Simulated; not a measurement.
# TiCd: response to strain, part 2 of 2

Aim: deform TiCd (equal xx and yy strain of +1 %) and compute stress, forces and field gradients with LAPW, PAW and all-electron datasets made for the crystal.

DFT PBEsol; a database cell (COD). «Crystal datasets» are all-electron PAW datasets made for this crystal. The steps go on from the part before.

## Step 5: All-electron PAW on datasets made for the crystal

File input.yaml:

```yaml
crystal:
  lattice:
    - [2.93304, 0.0, 0.0]
    - [0.0, 2.93304, 0.0]
    - [0.0, 0.0, 8.954]
  atoms:
    - { symbol: Ti, position: [0.0, 0.5, 0.608] }
    - { symbol: Ti, position: [0.5, 0.0, 0.392] }
    - { symbol: Cd, position: [0.0, 0.5, 0.13] }
    - { symbol: Cd, position: [0.5, 0.0, 0.87] }
kpoints:
  mp_grid: { grid: [11, 11, 4] }
scf:
  occupations: { method: fermi_dirac, width: 0.08 }
hamiltonian:
  xc: pbesol
  pseudopotentials: { kind: all_electron, datasets: crystal }
output:
  forces: true
  stress: true
  eigenvalues: true
  efg: { contact_densities: true }
```

Run with:

```sh
> dft run input.yaml --threads 1 --pin off --max-ram 4096MiB --backend cpu --events-out ev --progress --plain --runs-dir out
```

Standard output:

```text
hamiltonian.pseudopotentials.datasets: crystal makes datasets for this crystal and solves the spheres of its atoms anew in each pass: cutoff 260.0 eV, the density's 1040.0 eV; for an error of 0.50 meV an atom under PBE, 2.0 meV for the cell; an energy difference from a run of another recipe may be off by several times the error for the cell, under r2SCAN by more, where some 0.1 meV an atom stays at smaller errors; Ti in spheres of 1.376 Å, 4 of its electrons in bands, 8 on its site; Cd in spheres of 1.376 Å, 12 of its electrons in bands; only band paths and densities of states list, in semicore columns, the levels of the semicore shells that are solved separately: 3s of Ti, 3p of Ti
band count auto-derived: 25 (N_el = 32.0; filled up to band 16; 20 by the electrons, moments and atoms)
Cd: output.efg is read without spin–orbit coupling, which moves field gradients at and beside such atoms by some per cent and up to a factor of two; PAW files take it under magnetization.noncollinear and magnetization.spin_orbit
Engine: dft
Pseudopotentials: kind: all_electron
Pseudopotential: Ti, paw, valence charge 12, recommended cutoff 260 eV (normal), Koelling and Harmon's equation, gaussian nucleus
Pseudopotential: Cd, paw, valence charge 12, recommended cutoff 260 eV (normal), Koelling and Harmon's equation, gaussian nucleus
Functional definition: PBEsol
  exchange = pbesol_x
  correlation = pbesol_c
Crystal: 4 atoms, lattice volume = 77.029 Å³
Basis set: ecut = 260 eV, 739 PW (Γ), exchange–correlation on 32×32×96 points (8 copies of the dense FFT grid, shifted against one another)
Bands: 25, of which v1, the nominal top of the filled ones, is band 16 counted from 1 (15 counted from 0)
Symmetry: 16 space group operations
Space group: P4/nmm (ITA 129), of the structure as read, at distance tolerance 4.3e-5 Å
k-points: 63 of 484
Non-local potential: Ti, projectors of the file, l = 0: 1, l = 1: 1, l = 2: 2
Non-local potential: Cd, projectors of the file, l = 0: 1, l = 1: 1, l = 2: 2
PAW form: soft (Blöchl's): semilocal exchange-correlation on the pseudo side does not see the compensation charge
PAW one-centre angular grid: Ti, 590 points (default); XC on its mesh's 1951 points in the sphere
PAW one-centre angular grid: Cd, 590 points (default); XC on its mesh's 1869 points in the sphere
Initial density: superposition of atomic densities (neutral atoms: chi_scale 0, normalization atom)
Initial wavefunctions: pseudopotential atomic-orbital guess
Functional: x = pbesol(κ = 0.804, μ = 0.12345679012345678), c = pbesol(β = 0.046)
iter 1 solved again at ethr=1.00e-1 eV; its pass at ethr=1.00e-1 eV (dr2=3.62e1 eV) is discarded
SCF iter   1: F=—  HF=-350749.325226 eV  |F-HF|=—  |Δ(HF+E_count)|=         —  Δρ=6.30e-2  dr2=3.58e1  ethr=1.00e-1  ⟨swp⟩=2.0  Hψ=8140  notcnv=0
preconditioner: auto → Kerker (q_TF=auto, 2.357 Å⁻¹)  [metal: Δε(μ)=0.018 eV  Ē_g=6.640 eV  σ=0.080 eV  W_gap=0.05  n_scr=18 (ndim 8)  ℏωp=23.9 eV  f_vac=0.000  D(μ)=4.94/eV (n_scr^D=56)]
SCF iter   2: F=—  HF=-350746.909372 eV  |F-HF|=—  |Δ(HF+E_count)|=    2.42e0  Δρ=3.63e-2  dr2=1.02e1  ethr=1.00e-1  ⟨swp⟩=2.0  Hψ=3150  notcnv=0
SCF iter   3: F=—  HF=-350745.723961 eV  |F-HF|=—  |Δ(HF+E_count)|=    1.19e0  Δρ=1.30e-2  dr2=1.34e0  ethr=3.20e-2  ⟨swp⟩=3.2  Hψ=3284  notcnv=0  defer=10
iter 4 solved again at ethr=6.42e-5 eV; its pass at ethr=4.20e-3 eV (dr2=2.06e-2 eV) is discarded
SCF iter   4: F=—  HF=-350745.577449 eV  |F-HF|=—  |Δ(HF+E_count)|=   1.47e-1  Δρ=4.08e-3  dr2=2.11e-2  ethr=6.42e-5  ⟨swp⟩=3.2  Hψ=7311  notcnv=0  defer=1
SCF iter   5: F=—  HF=-350745.578847 eV  |F-HF|=—  |Δ(HF+E_count)|=   1.40e-3  Δρ=2.46e-3  dr2=2.19e-2  ethr=6.42e-5  ⟨swp⟩=3.5  Hψ=3659  notcnv=0  defer=1
SCF iter   6: F=—  HF=-350745.579214 eV  |F-HF|=—  |Δ(HF+E_count)|=   3.66e-4  Δρ=6.43e-4  dr2=8.66e-4  ethr=6.42e-5  ⟨swp⟩=2.2  Hψ=2853  notcnv=0
SCF iter   7: F=—  HF=-350745.578923 eV  |F-HF|=—  |Δ(HF+E_count)|=   2.91e-4  Δρ=1.76e-4  dr2=4.80e-5  ethr=2.71e-6  ⟨swp⟩=3.4  Hψ=3833  notcnv=0
SCF iter   8: F=—  HF=-350745.578904 eV  |F-HF|=—  |Δ(HF+E_count)|=   1.95e-5  Δρ=1.08e-4  dr2=1.23e-5  ethr=1.50e-7  ⟨swp⟩=3.0  Hψ=3349  notcnv=0
SCF iter   9: F=—  HF=-350745.578905 eV  |F-HF|=—  |Δ(HF+E_count)|=   1.92e-6  Δρ=5.60e-5  dr2=7.92e-6  ethr=3.84e-8  ⟨swp⟩=3.1  Hψ=3128  notcnv=0
SCF iter  10: F=-350745.578905 eV  HF=-350745.578905 eV  |F-HF|=6.36e-8  |Δ(HF+E_count)|=   7.82e-7  Δρ=7.98e-6  dr2=9.24e-8  ethr=2.48e-8  ⟨swp⟩=2.1  Hψ=2683  notcnv=0
SCF 1 converged in 10 iterations: F = -350745.578905 eV  dr2 = 9.24e-8
  Residual-converged pass: ⟨swp⟩=5.0  Hψ=4692  notcnv=0  max |occ|·‖R‖ = 6.5e-6 eV (tolerance 6.7e-6 eV)  dr2=7.49e-8  dr2_onsite=5.47e-8  max |Δocc| = 1.9e-8
SCF converged after 10 iterations
Free energy (F): -350745.578905 eV
Harris-Foulkes:  -350745.578905 eV  (|F-HF|=6.36e-8)
Internal energy: -350745.519297 eV  (E = F + TS)
E sigma→0 (E₀):  -350745.549101 eV
Entropy (-TS):   -0.059608 eV (-14.902 meV/atom)
Past the cutoff: the bands carry plane waves up to 1.75 times it, of which those up to 1.5 times it add -0.000246 eV an atom, each by itself; the spheres take 0.000301 eV an atom off the energy for waves past 1.75 times it
By the cutoff:   a pressure is off by up to 0.007 GPa (1.2 times the spheres' own share and the shells' term, over an atom's volume, and 0.004 GPa: a bound that held against runs at twice the plane waves)
Past the cutoffs: a stress includes 0.0012 GPa for waves and charges beyond them, in addition to the slope of what the spheres take
In the spheres:  the bands' charges fall short by 1.8e-7 e at most (sound up to 1e-3), those of shells solved beside the bands by 2.0e-6 e (sound up to 5e-4)
Fermi energy:    14.882932 eV
--- Per-component energies (eV) ---
  The terms above E_closure are by the made datasets' own strengths, without shells solved beside the bands.
--- Forces (eV/Å), atoms counted from 1 ---
  atom   1  Ti    -0.00000000     0.00000000     0.07436953
  atom   2  Ti    -0.00000000     0.00000000    -0.07436953
  atom   3  Cd     0.00000000     0.00000000     0.23224680
  atom   4  Cd     0.00000000     0.00000000    -0.23224680
  max |Σ_I F_I| component: 2.78e-17 eV/Å
--- Stress (GPa, compression-positive) ---
       -5.217217       0.000000       0.000000
        0.000000      -5.217217       0.000000
        0.000000       0.000000      -4.198139
  P = ⅓ Tr σ = -4.8775 GPa (-48.775 kbar)
  It holds what live shells' own plane waves past their cutoff add
--- PAW observables at the nuclei: V_zz in 10²¹ V/m², potentials from the cell's mean, atoms counted from 1 ---
  atom   1  Ti V_zz =    -0.138985   η = 0.0000   by run symmetry: allowed
            electrostatic potential = -2530.471046 V   contact ρ = 56690.104492 e/Å³
  atom   2  Ti V_zz =    -0.138985   η = 0.0000   by run symmetry: allowed
            electrostatic potential = -2530.471046 V   contact ρ = 56690.104492 e/Å³
  atom   3  Cd V_zz =    -4.307689   η = 0.0000   by run symmetry: allowed
            electrostatic potential = -7707.658659 V   contact ρ = 1034387.846518 e/Å³
  atom   4  Cd V_zz =    -4.307689   η = 0.0000   by run symmetry: allowed
            electrostatic potential = -7707.658659 V   contact ρ = 1034387.846518 e/Å³
--- Band table (eV; the first three rows and the last of 63) ---
  k-point 0: bands = ["5.1306", "5.3903", "5.4083", "5.8565", "6.2517", "6.2517", "6.5774", "6.6786", "6.7073", "6.7073", "6.8037", "9.1734", "10.0479", "13.0060", "13.4275", "14.6482", "14.9661", "16.0072", "16.0072", "16.9595", "17.2015", "17.5690"]
  k-point 1: bands = ["5.1307", "5.3911", "5.4082", "5.8560", "6.2517", "6.2517", "6.6297", "6.6786", "6.7073", "6.7073", "6.8037", "8.7134", "10.7709", "12.7811", "13.4280", "14.3333", "14.9656", "16.0123", "16.0123", "16.8987", "17.2015", "17.5574"]
  k-point 2: bands = ["5.1308", "5.3920", "5.4081", "5.8554", "6.2517", "6.2517", "6.6787", "6.6896", "6.7072", "6.7072", "6.8037", "8.4259", "11.6588", "12.1717", "13.4284", "14.0868", "14.9650", "16.0174", "16.0174", "16.8635", "17.2015", "17.5458"]
  k-point 62: bands = ["5.3620", "5.3632", "5.4966", "5.4985", "6.2944", "6.3103", "6.5900", "6.5900", "7.1008", "7.1164", "12.7965", "12.8425", "13.7084", "13.7526", "14.1438", "14.7250", "16.8378", "16.8530", "17.0284", "17.2244", "17.3550", "17.8055"]
```

It took 18 s on 1 thread of Arm Neoverse V1, shared host; peak memory 0.66 GiB.

Result: pressure -4.88 GPa; no gap; largest force 0.232 eV/Å; Vzz Ti1 -0.14 (η = 0.00), Cd3 -4.31 (η = 0.00) (10²¹ V/m²).

## Step 6: Side by side

Stress (GPa, compression positive):

| method | xx | yy | zz | yz | xz | xy |
| --- | --- | --- | --- | --- | --- | --- |
| LAPW | -5.22 | -5.22 | -4.20 | 0.00 | 0.00 | 0.00 |
| PAW | -5.20 | -5.20 | -4.19 | 0.00 | 0.00 | 0.00 |
| crystal datasets | -5.22 | -5.22 | -4.20 | 0.00 | 0.00 | 0.00 |

Forces (eV/Å):

| atom | LAPW x | LAPW y | LAPW z | PAW x | PAW y | PAW z | crystal datasets x | crystal datasets y | crystal datasets z |
| --- | --- | --- | --- | --- | --- | --- | --- | --- | --- |
| Ti1 | 0.000 | 0.000 | 0.074 | 0.000 | 0.000 | 0.073 | 0.000 | 0.000 | 0.074 |
| Ti2 | 0.000 | 0.000 | -0.074 | 0.000 | 0.000 | -0.073 | 0.000 | 0.000 | -0.074 |
| Cd3 | 0.000 | 0.000 | 0.232 | 0.000 | 0.000 | 0.232 | 0.000 | 0.000 | 0.232 |
| Cd4 | 0.000 | 0.000 | -0.232 | 0.000 | 0.000 | -0.232 | 0.000 | 0.000 | -0.232 |

```
          method  pressure (GPa)  largest force (eV/Å)  Vzz Ti1 (10²¹ V/m²)  Vzz Cd3 (10²¹ V/m²)  SCF cycles, by the record's count
            LAPW           -4.88                 0.232                    –                    –                                 11
             PAW           -4.86                 0.232                -0.13                -4.19                                  7
crystal datasets           -4.88                 0.232                -0.14                -4.31                                 10
```

## Step 7: What came out

This closing draws on all 2 parts.

| quantity | value |
| --- | --- |
| pressure | LAPW -4.88, PAW -4.86, crystal datasets -4.88 GPa |
| largest shear or deviatoric stress (LAPW) | 0.68 GPa |

In words: The largest part of the stress beyond the pressure is 0.68 GPa in size, in the zz component; the atoms are carried along and not relaxed. No run of the undeformed cell stands beside it, so pressure and stress hold what the given cell had before the change, as far as its symmetry allows. PAW: stress within 0.02 GPa of LAPW, forces within 2 meV/Å. Crystal datasets: stress within 0.01 GPa of LAPW, forces within 1 meV/Å.
